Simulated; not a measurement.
# ZrH (quartet): wB97M-V, B2PLYP over a scan of the distance Zr1–H2, def2-TZVP

Aim: run ZrH (quartet) with these functionals over a scan of the distance Zr1–H2, and hold them against the top wave-function level at the same points.

Program: an electronic-structure code, Gaussian basis. Level of theory: def2-TZVP, all electrons in the functionals, frozen cores in the correlation of double hybrids and RPA. These are calculated values, not measurements.

To be run: wB97M-V, B2PLYP, at 1.451 Å; 1.646 Å; 1.859 Å; 2.095 Å; 2.272 Å; 2.544 Å; 2.993 Å; 3.504 Å; 4.041 Å; 5.028 Å; 6.205 Å.

38 further runs of the same task are left out: 21 for a known fault of the program, 9 that didn't finish, 8 set aside as unsound or not needed. Runs told in other sessions of the task aren't counted.

## Step 1: What is computed

The geometry derives from a PBE0/def2-TZVP stationary point (not a proven minimum). One bond is set to the value named and the two fragments are kept rigid. No spin-orbit coupling is included. Elements past krypton take def2 core potentials.

2 atoms, charge 0, spin multiplicity 4.

Atoms are counted from 1 here; the program's logs count them from 0.

Bond lengths: Zr1–H2 1.859 Å.

No dispersion term is added; wB97M-V holds VV10 nonlocal correlation.

The geometry shown and the zero of energy belong to the point 1.859 Å. The yardstick, FCI, and other wave-function levels (R restricted, U unrestricted, valence and pair active spaces) come from earlier runs.

## Step 2: wB97M-V, 1.451 Å

Input file in.yaml:

```yaml
crystal:
  periodic: [false, false, false]
  atoms:
    - {symbol: Zr, position_ang: [0.000000, 0.000000, 0.000000]}
    - {symbol: H, position_ang: [0.000000, 0.000000, 1.451000]}
basis:
  gaussian: {orbitals: def2-TZVP}
magnetization: {spin_polarized: true, initial_magnetization: 3}
hamiltonian: {xc: {name: wB97M-V}}
output: {forces: true, orbitals: {seedname: orbitals}}
```

The run is started by

```bash
dft run in.yaml --threads 1 --pin off --events-out ev --progress --plain --max-ram 2393MiB
```

Output, shortened:

```text
Functional definition: wB97M-V
  name "wB97M-V"
  cite "Mardirossian & Head-Gordon, J. Chem. Phys. 144, 214110 (2016) doi:10.1063/1.4952647"
  cite "Becke, J. Chem. Phys. 107, 8554 (1997) doi:10.1063/1.475007"
  cite "Vydrov & Van Voorhis, J. Chem. Phys. 133, 244103 (2010) doi:10.1063/1.3521275"
  # Of w^i u^j: cxij and so on, Table III.
[...]
  gx(w, u) = 1 - cx + cx01*u + cx10*w
  gss(w, u) = css00 + css04*u^4 + css10*w + css20*w^2 + css43*w^4*u^3
  gos(w, u) = cos00 + cos10*w + (cos20 + cos21*u)*w^2 + (cos60 + cos61*u)*w^6
[...]
      + integral(e_c_pw_mod_opposite_spin*gos(b97_w_opposite, b97_u_opposite)) + vv10(b, c)
396 factors; their error is unknown
117 factors; integrals over basis functions are off by at most 6.2e-5 eV
[...]
mean field -1288.60868252 eV, -47.3554956324 hartree, gradient 4.9e-7 eV, S^2 3.753451; 7 other end points of the search recorded, 0 dependent functions left out
[...]
reference -1288.60872129 eV, -47.3554970571 hartree; 8, 5 occupied and 38, 41 virtual orbitals, 396 factors
Total energy: -1288.60872129 eV, -47.3554970571 hartree
Atom 0 at     0.000000     0.000000     0.000000 Å, force    -0.000000     0.000000    -8.373725 eV/Å
Atom 1 at     0.000000     0.000000     1.451000 Å, force     0.000000    -0.000000     8.373725 eV/Å
Dipole moment:     0.000000    -0.000003    -0.373748 e Å
```

Wall time 33 s (1 thread of Arm Neoverse V1, shared host).

From the report: ⟨S²⟩ of the determinant 3.753 (pure quartet: 3.75).

## Step 3: wB97M-V, 1.646 Å

Changes to in.yaml since step 2:

```diff
@@ -4,3 +4,3 @@
     - {symbol: Zr, position_ang: [0.000000, 0.000000, 0.000000]}
-    - {symbol: H, position_ang: [0.000000, 0.000000, 1.451000]}
+    - {symbol: H, position_ang: [0.000000, 0.000000, 1.646000]}
 basis:
```

Same command.

Output, shortened:

```text
Functional definition: wB97M-V
  name "wB97M-V"
  cite "Mardirossian & Head-Gordon, J. Chem. Phys. 144, 214110 (2016) doi:10.1063/1.4952647"
  cite "Becke, J. Chem. Phys. 107, 8554 (1997) doi:10.1063/1.475007"
  cite "Vydrov & Van Voorhis, J. Chem. Phys. 133, 244103 (2010) doi:10.1063/1.3521275"
  # Of w^i u^j: cxij and so on, Table III.
[...]
  gx(w, u) = 1 - cx + cx01*u + cx10*w
  gss(w, u) = css00 + css04*u^4 + css10*w + css20*w^2 + css43*w^4*u^3
  gos(w, u) = cos00 + cos10*w + (cos20 + cos21*u)*w^2 + (cos60 + cos61*u)*w^6
[...]
      + integral(e_c_pw_mod_opposite_spin*gos(b97_w_opposite, b97_u_opposite)) + vv10(b, c)
396 factors; their error is unknown
117 factors; integrals over basis functions are off by at most 6.2e-5 eV
[...]
mean field -1289.67485536 eV, -47.3946767616 hartree, gradient 5.1e-7 eV, S^2 3.754142; 7 other end points of the search recorded, 0 dependent functions left out
[...]
reference -1289.67489502 eV, -47.3946782190 hartree; 8, 5 occupied and 38, 41 virtual orbitals, 396 factors
Total energy: -1289.67489502 eV, -47.3946782190 hartree
Atom 0 at     0.000000     0.000000     0.000000 Å, force     0.000000     0.000000    -3.101319 eV/Å
Atom 1 at     0.000000     0.000000     1.646000 Å, force    -0.000000    -0.000000     3.101319 eV/Å
Dipole moment:    -0.000000    -0.000002    -0.475883 e Å
```

It took 34 s on 1 thread of Arm Neoverse V1, shared host.

From the report: ⟨S²⟩ of the determinant 3.754 (pure quartet: 3.75).

## Step 4: wB97M-V, 1.859 Å

Changes to in.yaml since step 3:

```diff
@@ -4,3 +4,3 @@
     - {symbol: Zr, position_ang: [0.000000, 0.000000, 0.000000]}
-    - {symbol: H, position_ang: [0.000000, 0.000000, 1.646000]}
+    - {symbol: H, position_ang: [0.000000, 0.000000, 1.858985]}
 basis:
```

Same command.

Output, shortened:

```text
Functional definition: wB97M-V
  name "wB97M-V"
  cite "Mardirossian & Head-Gordon, J. Chem. Phys. 144, 214110 (2016) doi:10.1063/1.4952647"
  cite "Becke, J. Chem. Phys. 107, 8554 (1997) doi:10.1063/1.475007"
  cite "Vydrov & Van Voorhis, J. Chem. Phys. 133, 244103 (2010) doi:10.1063/1.3521275"
  # Of w^i u^j: cxij and so on, Table III.
[...]
  gx(w, u) = 1 - cx + cx01*u + cx10*w
  gss(w, u) = css00 + css04*u^4 + css10*w + css20*w^2 + css43*w^4*u^3
  gos(w, u) = cos00 + cos10*w + (cos20 + cos21*u)*w^2 + (cos60 + cos61*u)*w^6
[...]
      + integral(e_c_pw_mod_opposite_spin*gos(b97_w_opposite, b97_u_opposite)) + vv10(b, c)
396 factors; their error is unknown
117 factors; integrals over basis functions are off by at most 6.2e-5 eV
[...]
mean field -1289.97898199 eV, -47.4058532090 hartree, gradient 5.8e-7 eV, S^2 3.754787; 8 other end points of the search recorded, 0 dependent functions left out
[...]
reference -1289.97902323 eV, -47.4058547244 hartree; 8, 5 occupied and 38, 41 virtual orbitals, 396 factors
Total energy: -1289.97902323 eV, -47.4058547244 hartree
Atom 0 at     0.000000     0.000000     0.000000 Å, force    -0.000000    -0.000000    -0.101924 eV/Å
Atom 1 at     0.000000     0.000000     1.858985 Å, force     0.000000     0.000000     0.101924 eV/Å
Dipole moment:    -0.000005    -0.000003    -0.600566 e Å
```

Wall time 36 s (1 thread of Arm Neoverse V1, shared host).

From the report: ⟨S²⟩ of the determinant 3.755 (pure quartet: 3.75).

## Step 5: wB97M-V, 2.095 Å

Changes to in.yaml since step 4:

```diff
@@ -4,3 +4,3 @@
     - {symbol: Zr, position_ang: [0.000000, 0.000000, 0.000000]}
-    - {symbol: H, position_ang: [0.000000, 0.000000, 1.858985]}
+    - {symbol: H, position_ang: [0.000000, 0.000000, 2.095000]}
 basis:
```

Same command.

Output, shortened:

```text
Functional definition: wB97M-V
  name "wB97M-V"
  cite "Mardirossian & Head-Gordon, J. Chem. Phys. 144, 214110 (2016) doi:10.1063/1.4952647"
  cite "Becke, J. Chem. Phys. 107, 8554 (1997) doi:10.1063/1.475007"
  cite "Vydrov & Van Voorhis, J. Chem. Phys. 133, 244103 (2010) doi:10.1063/1.3521275"
  # Of w^i u^j: cxij and so on, Table III.
[...]
  gx(w, u) = 1 - cx + cx01*u + cx10*w
  gss(w, u) = css00 + css04*u^4 + css10*w + css20*w^2 + css43*w^4*u^3
  gos(w, u) = cos00 + cos10*w + (cos20 + cos21*u)*w^2 + (cos60 + cos61*u)*w^6
[...]
      + integral(e_c_pw_mod_opposite_spin*gos(b97_w_opposite, b97_u_opposite)) + vv10(b, c)
396 factors; their error is unknown
117 factors; integrals over basis functions are off by at most 6.3e-5 eV
[...]
mean field -1289.79559802 eV, -47.3991139723 hartree, gradient 6.1e-7 eV, S^2 3.755390; 8 other end points of the search recorded, 0 dependent functions left out
[...]
reference -1289.79564090 eV, -47.3991155482 hartree; 8, 5 occupied and 38, 41 virtual orbitals, 396 factors
Total energy: -1289.79564090 eV, -47.3991155482 hartree
Atom 0 at     0.000000     0.000000     0.000000 Å, force    -0.000000    -0.000000     1.435190 eV/Å
Atom 1 at     0.000000     0.000000     2.095000 Å, force     0.000000     0.000000    -1.435190 eV/Å
Dipole moment:    -0.000004    -0.000000    -0.749623 e Å
```

It took 35 s on 1 thread of Arm Neoverse V1, shared host.

From the report: ⟨S²⟩ of the determinant 3.755 (pure quartet: 3.75).

From 1.859 Å: +4.2 kcal/mol.

## Step 6: wB97M-V, 2.272 Å

Changes to in.yaml since step 5:

```diff
@@ -4,3 +4,3 @@
     - {symbol: Zr, position_ang: [0.000000, 0.000000, 0.000000]}
-    - {symbol: H, position_ang: [0.000000, 0.000000, 2.095000]}
+    - {symbol: H, position_ang: [0.000000, 0.000000, 2.272000]}
 basis:
```

Same command.

Output, shortened:

```text
Functional definition: wB97M-V
  name "wB97M-V"
  cite "Mardirossian & Head-Gordon, J. Chem. Phys. 144, 214110 (2016) doi:10.1063/1.4952647"
  cite "Becke, J. Chem. Phys. 107, 8554 (1997) doi:10.1063/1.475007"
  cite "Vydrov & Van Voorhis, J. Chem. Phys. 133, 244103 (2010) doi:10.1063/1.3521275"
  # Of w^i u^j: cxij and so on, Table III.
[...]
  gx(w, u) = 1 - cx + cx01*u + cx10*w
  gss(w, u) = css00 + css04*u^4 + css10*w + css20*w^2 + css43*w^4*u^3
  gos(w, u) = cos00 + cos10*w + (cos20 + cos21*u)*w^2 + (cos60 + cos61*u)*w^6
[...]
      + integral(e_c_pw_mod_opposite_spin*gos(b97_w_opposite, b97_u_opposite)) + vv10(b, c)
396 factors; their error is unknown
117 factors; integrals over basis functions are off by at most 6.3e-5 eV
[...]
mean field -1289.49208609 eV, -47.3879601147 hartree, gradient 2.3e-6 eV, S^2 3.755627; 7 other end points of the search recorded, 0 dependent functions left out
[...]
reference -1289.49212962 eV, -47.3879617143 hartree; 8, 5 occupied and 38, 41 virtual orbitals, 396 factors
Total energy: -1289.49212962 eV, -47.3879617143 hartree
Atom 0 at     0.000000     0.000000     0.000000 Å, force     0.000000    -0.000000     1.928240 eV/Å
Atom 1 at     0.000000     0.000000     2.272000 Å, force    -0.000000     0.000000    -1.928240 eV/Å
Dipole moment:    -0.000000     0.000001    -0.866244 e Å
```

It took 40 s on 1 thread of Arm Neoverse V1, shared host.

From the report: ⟨S²⟩ of the determinant 3.756 (pure quartet: 3.75).

From 1.859 Å: +11.2 kcal/mol.

## Step 7: wB97M-V, 2.544 Å

Changes to in.yaml since step 6:

```diff
@@ -4,3 +4,3 @@
     - {symbol: Zr, position_ang: [0.000000, 0.000000, 0.000000]}
-    - {symbol: H, position_ang: [0.000000, 0.000000, 2.272000]}
+    - {symbol: H, position_ang: [0.000000, 0.000000, 2.544000]}
 basis:
```

Launched as before.

Output, shortened:

```text
Functional definition: wB97M-V
  name "wB97M-V"
  cite "Mardirossian & Head-Gordon, J. Chem. Phys. 144, 214110 (2016) doi:10.1063/1.4952647"
  cite "Becke, J. Chem. Phys. 107, 8554 (1997) doi:10.1063/1.475007"
  cite "Vydrov & Van Voorhis, J. Chem. Phys. 133, 244103 (2010) doi:10.1063/1.3521275"
  # Of w^i u^j: cxij and so on, Table III.
[...]
  gx(w, u) = 1 - cx + cx01*u + cx10*w
  gss(w, u) = css00 + css04*u^4 + css10*w + css20*w^2 + css43*w^4*u^3
  gos(w, u) = cos00 + cos10*w + (cos20 + cos21*u)*w^2 + (cos60 + cos61*u)*w^6
[...]
      + integral(e_c_pw_mod_opposite_spin*gos(b97_w_opposite, b97_u_opposite)) + vv10(b, c)
396 factors; their error is unknown
117 factors; integrals over basis functions are off by at most 6.3e-5 eV
[...]
mean field -1288.92832512 eV, -47.3672422813 hartree, gradient 9.2e-7 eV, S^2 3.754827; 8 other end points of the search recorded, 0 dependent functions left out
[...]
reference -1288.92836896 eV, -47.3672438924 hartree; 8, 5 occupied and 38, 41 virtual orbitals, 396 factors
Total energy: -1288.92836896 eV, -47.3672438924 hartree
Atom 0 at     0.000000     0.000000     0.000000 Å, force     0.000000     0.000000     2.139686 eV/Å
Atom 1 at     0.000000     0.000000     2.544000 Å, force    -0.000000    -0.000000    -2.139686 eV/Å
Dipole moment:     0.000002     0.000000    -1.044256 e Å
```

It took 38 s on 1 thread of Arm Neoverse V1, shared host.

From the report: ⟨S²⟩ of the determinant 3.755 (pure quartet: 3.75).

From 1.859 Å: +24.2 kcal/mol.

## Step 8: wB97M-V, 2.993 Å

Changes to in.yaml since step 7:

```diff
@@ -4,3 +4,3 @@
     - {symbol: Zr, position_ang: [0.000000, 0.000000, 0.000000]}
-    - {symbol: H, position_ang: [0.000000, 0.000000, 2.544000]}
+    - {symbol: H, position_ang: [0.000000, 0.000000, 2.993000]}
 basis:
```

Same command.

Output, shortened:

```text
Functional definition: wB97M-V
  name "wB97M-V"
  cite "Mardirossian & Head-Gordon, J. Chem. Phys. 144, 214110 (2016) doi:10.1063/1.4952647"
  cite "Becke, J. Chem. Phys. 107, 8554 (1997) doi:10.1063/1.475007"
  cite "Vydrov & Van Voorhis, J. Chem. Phys. 133, 244103 (2010) doi:10.1063/1.3521275"
  # Of w^i u^j: cxij and so on, Table III.
[...]
  gx(w, u) = 1 - cx + cx01*u + cx10*w
  gss(w, u) = css00 + css04*u^4 + css10*w + css20*w^2 + css43*w^4*u^3
  gos(w, u) = cos00 + cos10*w + (cos20 + cos21*u)*w^2 + (cos60 + cos61*u)*w^6
[...]
      + integral(e_c_pw_mod_opposite_spin*gos(b97_w_opposite, b97_u_opposite)) + vv10(b, c)
396 factors; their error is unknown
117 factors; integrals over basis functions are off by at most 6.3e-5 eV
[...]
mean field -1288.03156072 eV, -47.3342867975 hartree, gradient 2.3e-7 eV, S^2 3.781035; 7 other end points of the search recorded, 0 dependent functions left out
[...]
reference -1288.03160438 eV, -47.3342884017 hartree; 8, 5 occupied and 38, 41 virtual orbitals, 396 factors
Total energy: -1288.03160438 eV, -47.3342884017 hartree
Atom 0 at     0.000000     0.000000     0.000000 Å, force    -0.000000    -0.000000     1.659737 eV/Å
Atom 1 at     0.000000     0.000000     2.993000 Å, force     0.000000     0.000000    -1.659737 eV/Å
Dipole moment:     0.000000    -0.000001    -1.047704 e Å
```

It took 41 s on 1 thread of Arm Neoverse V1, shared host.

From the report: ⟨S²⟩ of the determinant 3.781 (pure quartet: 3.75).

From 1.859 Å: +44.9 kcal/mol.

## Step 9: wB97M-V, 3.504 Å

Input file in.yaml:

```yaml
crystal:
  periodic: [false, false, false]
  atoms:
    - {symbol: Zr, position_ang: [0.000000, 0.000000, 0.000000]}
    - {symbol: H, position_ang: [0.000000, 0.000000, 3.504000]}
basis:
  gaussian: {orbitals: def2-TZVP}
magnetization: {spin_polarized: true, initial_magnetization: 3}
hamiltonian: {xc: {name: wB97M-V}}
output: {orbitals: {seedname: orbitals}}
```

The command is unchanged.

Output, shortened:

```text
Functional definition: wB97M-V
  name "wB97M-V"
  cite "Mardirossian & Head-Gordon, J. Chem. Phys. 144, 214110 (2016) doi:10.1063/1.4952647"
  cite "Becke, J. Chem. Phys. 107, 8554 (1997) doi:10.1063/1.475007"
  cite "Vydrov & Van Voorhis, J. Chem. Phys. 133, 244103 (2010) doi:10.1063/1.3521275"
  # Of w^i u^j: cxij and so on, Table III.
[...]
  gx(w, u) = 1 - cx + cx01*u + cx10*w
  gss(w, u) = css00 + css04*u^4 + css10*w + css20*w^2 + css43*w^4*u^3
  gos(w, u) = cos00 + cos10*w + (cos20 + cos21*u)*w^2 + (cos60 + cos61*u)*w^6
[...]
      + integral(e_c_pw_mod_opposite_spin*gos(b97_w_opposite, b97_u_opposite)) + vv10(b, c)
396 factors; their error is unknown
117 factors; integrals over basis functions are off by at most 6.3e-5 eV
[...]
mean field -1287.52340090 eV, -47.3156122684 hartree, gradient 8.1e-6 eV, S^2 3.804596; 6 other end points of the search recorded, 0 dependent functions left out
reference -1287.52344343 eV, -47.3156138315 hartree; 8, 5 occupied and 38, 41 virtual orbitals, 396 factors
Total energy: -1287.52344343 eV, -47.3156138315 hartree
```

Run time: 46 s. Hardware: 1 thread of Arm Neoverse V1, shared host.

From the report: ⟨S²⟩ of the determinant 3.805 (pure quartet: 3.75).

From 1.859 Å: +56.6 kcal/mol.

## Step 10: wB97M-V, 4.041 Å

Input file in.yaml:

```yaml
crystal:
  periodic: [false, false, false]
  atoms:
    - {symbol: Zr, position_ang: [0.000000, 0.000000, 0.000000]}
    - {symbol: H, position_ang: [0.000000, 0.000000, 4.041000]}
basis:
  gaussian: {orbitals: def2-TZVP}
magnetization: {spin_polarized: true, initial_magnetization: 3}
hamiltonian: {xc: {name: wB97M-V}}
output: {forces: true, orbitals: {seedname: orbitals}}
```

Launched as before.

Output, shortened:

```text
Functional definition: wB97M-V
  name "wB97M-V"
  cite "Mardirossian & Head-Gordon, J. Chem. Phys. 144, 214110 (2016) doi:10.1063/1.4952647"
  cite "Becke, J. Chem. Phys. 107, 8554 (1997) doi:10.1063/1.475007"
  cite "Vydrov & Van Voorhis, J. Chem. Phys. 133, 244103 (2010) doi:10.1063/1.3521275"
  # Of w^i u^j: cxij and so on, Table III.
[...]
  gx(w, u) = 1 - cx + cx01*u + cx10*w
  gss(w, u) = css00 + css04*u^4 + css10*w + css20*w^2 + css43*w^4*u^3
  gos(w, u) = cos00 + cos10*w + (cos20 + cos21*u)*w^2 + (cos60 + cos61*u)*w^6
[...]
      + integral(e_c_pw_mod_opposite_spin*gos(b97_w_opposite, b97_u_opposite)) + vv10(b, c)
396 factors; their error is unknown
117 factors; integrals over basis functions are off by at most 6.3e-5 eV
[...]
mean field -1287.42645558 eV, -47.3120495935 hartree, gradient 4.2e-9 eV, S^2 3.758568; 8 other end points of the search recorded, 0 dependent functions left out
[...]
reference -1287.42649783 eV, -47.3120511464 hartree; 8, 5 occupied and 38, 41 virtual orbitals, 396 factors
Total energy: -1287.42649783 eV, -47.3120511464 hartree
Atom 0 at     0.000000     0.000000     0.000000 Å, force     0.000000    -0.000000     0.058075 eV/Å
Atom 1 at     0.000000     0.000000     4.041000 Å, force    -0.000000    -0.000000    -0.058075 eV/Å
Dipole moment:     0.000000    -0.000001    -0.047441 e Å
```

Run time: 2.2 min. Hardware: 1 thread of Arm Neoverse V1, shared host.

From the report: ⟨S²⟩ of the determinant 3.759 (pure quartet: 3.75).

From 1.859 Å: +58.9 kcal/mol.

## Step 11: wB97M-V, 5.028 Å

Input file in.yaml:

```yaml
crystal:
  periodic: [false, false, false]
  atoms:
    - {symbol: Zr, position_ang: [0.000000, 0.000000, 0.000000]}
    - {symbol: H, position_ang: [0.000000, 0.000000, 5.028000]}
basis:
  gaussian: {orbitals: def2-TZVP}
magnetization: {spin_polarized: true, initial_magnetization: 3}
hamiltonian: {xc: {name: wB97M-V}}
output: {orbitals: {seedname: orbitals}}
```

Same command.

Output, shortened:

```text
Functional definition: wB97M-V
  name "wB97M-V"
  cite "Mardirossian & Head-Gordon, J. Chem. Phys. 144, 214110 (2016) doi:10.1063/1.4952647"
  cite "Becke, J. Chem. Phys. 107, 8554 (1997) doi:10.1063/1.475007"
  cite "Vydrov & Van Voorhis, J. Chem. Phys. 133, 244103 (2010) doi:10.1063/1.3521275"
  # Of w^i u^j: cxij and so on, Table III.
[...]
  gx(w, u) = 1 - cx + cx01*u + cx10*w
  gss(w, u) = css00 + css04*u^4 + css10*w + css20*w^2 + css43*w^4*u^3
  gos(w, u) = cos00 + cos10*w + (cos20 + cos21*u)*w^2 + (cos60 + cos61*u)*w^6
[...]
      + integral(e_c_pw_mod_opposite_spin*gos(b97_w_opposite, b97_u_opposite)) + vv10(b, c)
396 factors; their error is unknown
117 factors; integrals over basis functions are off by at most 6.4e-5 eV
[...]
mean field -1287.41524757 eV, -47.3116377067 hartree, gradient 2.2e-6 eV, S^2 3.752472; 7 other end points of the search recorded, 0 dependent functions left out
reference -1287.41529145 eV, -47.3116393195 hartree; 8, 5 occupied and 38, 41 virtual orbitals, 396 factors
Total energy: -1287.41529145 eV, -47.3116393195 hartree
```

Wall time 4.5 min (1 thread of Arm Neoverse V1, shared host).

From the report: ⟨S²⟩ of the determinant 3.752 (pure quartet: 3.75).

From 1.859 Å: +59.1 kcal/mol.

## Step 12: wB97M-V, 6.205 Å

Changes to in.yaml since step 11:

```diff
@@ -4,3 +4,3 @@
     - {symbol: Zr, position_ang: [0.000000, 0.000000, 0.000000]}
-    - {symbol: H, position_ang: [0.000000, 0.000000, 5.028000]}
+    - {symbol: H, position_ang: [0.000000, 0.000000, 6.205000]}
 basis:
```

Same command.

Output, shortened:

```text
Functional definition: wB97M-V
  name "wB97M-V"
  cite "Mardirossian & Head-Gordon, J. Chem. Phys. 144, 214110 (2016) doi:10.1063/1.4952647"
  cite "Becke, J. Chem. Phys. 107, 8554 (1997) doi:10.1063/1.475007"
  cite "Vydrov & Van Voorhis, J. Chem. Phys. 133, 244103 (2010) doi:10.1063/1.3521275"
  # Of w^i u^j: cxij and so on, Table III.
[...]
  gx(w, u) = 1 - cx + cx01*u + cx10*w
  gss(w, u) = css00 + css04*u^4 + css10*w + css20*w^2 + css43*w^4*u^3
  gos(w, u) = cos00 + cos10*w + (cos20 + cos21*u)*w^2 + (cos60 + cos61*u)*w^6
[...]
      + integral(e_c_pw_mod_opposite_spin*gos(b97_w_opposite, b97_u_opposite)) + vv10(b, c)
396 factors; their error is unknown
117 factors; integrals over basis functions are off by at most 6.4e-5 eV
[...]
mean field -1287.41431204 eV, -47.3116033269 hartree, gradient 4.8e-6 eV, S^2 3.752383; 10 other end points of the search recorded, 0 dependent functions left out
reference -1287.41435867 eV, -47.3116050404 hartree; 8, 5 occupied and 38, 41 virtual orbitals, 396 factors
Total energy: -1287.41435867 eV, -47.3116050404 hartree
```

Wall time 3.8 min (1 thread of Arm Neoverse V1, shared host).

From the report: ⟨S²⟩ of the determinant 3.752 (pure quartet: 3.75).

From 1.859 Å: +59.1 kcal/mol.

## Step 13: B2PLYP, 1.451 Å

Input file in.yaml:

```yaml
crystal:
  periodic: [false, false, false]
  atoms:
    - {symbol: Zr, position_ang: [0.000000, 0.000000, 0.000000]}
    - {symbol: H, position_ang: [0.000000, 0.000000, 1.451000]}
basis:
  gaussian: {orbitals: def2-TZVP}
magnetization: {spin_polarized: true, initial_magnetization: 3}
hamiltonian: {xc: {name: B2PLYP}}
correlation: {electrons: outside_noble_gas}
```

Launched as before.

Output, shortened:

```text
Functional definition: B2PLYP
  name "B2PLYP"
  cite "Grimme, J. Chem. Phys. 124, 034108 (2006) doi:10.1063/1.2148954"
  cite "Becke, Phys. Rev. A 38, 3098 (1988) doi:10.1103/PhysRevA.38.3098"
  cite "Lee, Yang & Parr, Phys. Rev. B 37, 785 (1988) doi:10.1103/PhysRevB.37.785"
[...]
416 factors; integrals over basis functions are off by at most 6.2e-4 eV
[...]
mean field -1286.17616718 eV, -47.2661023423 hartree, gradient 2.6e-6 eV, S^2 3.754877; 8 other end points of the search recorded, 0 dependent functions left out
4 core orbitals not correlated: weight in the atoms' cores, before any rotation towards them, 0.994 or more for the frozen orbitals, at most 0.004 for the correlated occupied ones
reference -1286.17627691 eV, -47.2661063750 hartree; 4, 1 occupied and 38, 41 virtual orbitals, 416 factors
second order -1.75253859 eV of doubles, -0.00000000 eV of singles
Total energy: -1286.64946233 eV, -47.2834956184 hartree
```

Wall time 5.5 s (1 thread of Arm Neoverse V1, shared host).

From the report: ⟨S²⟩ of the determinant 3.755 (pure quartet: 3.75).

[end of part 1 of 2]
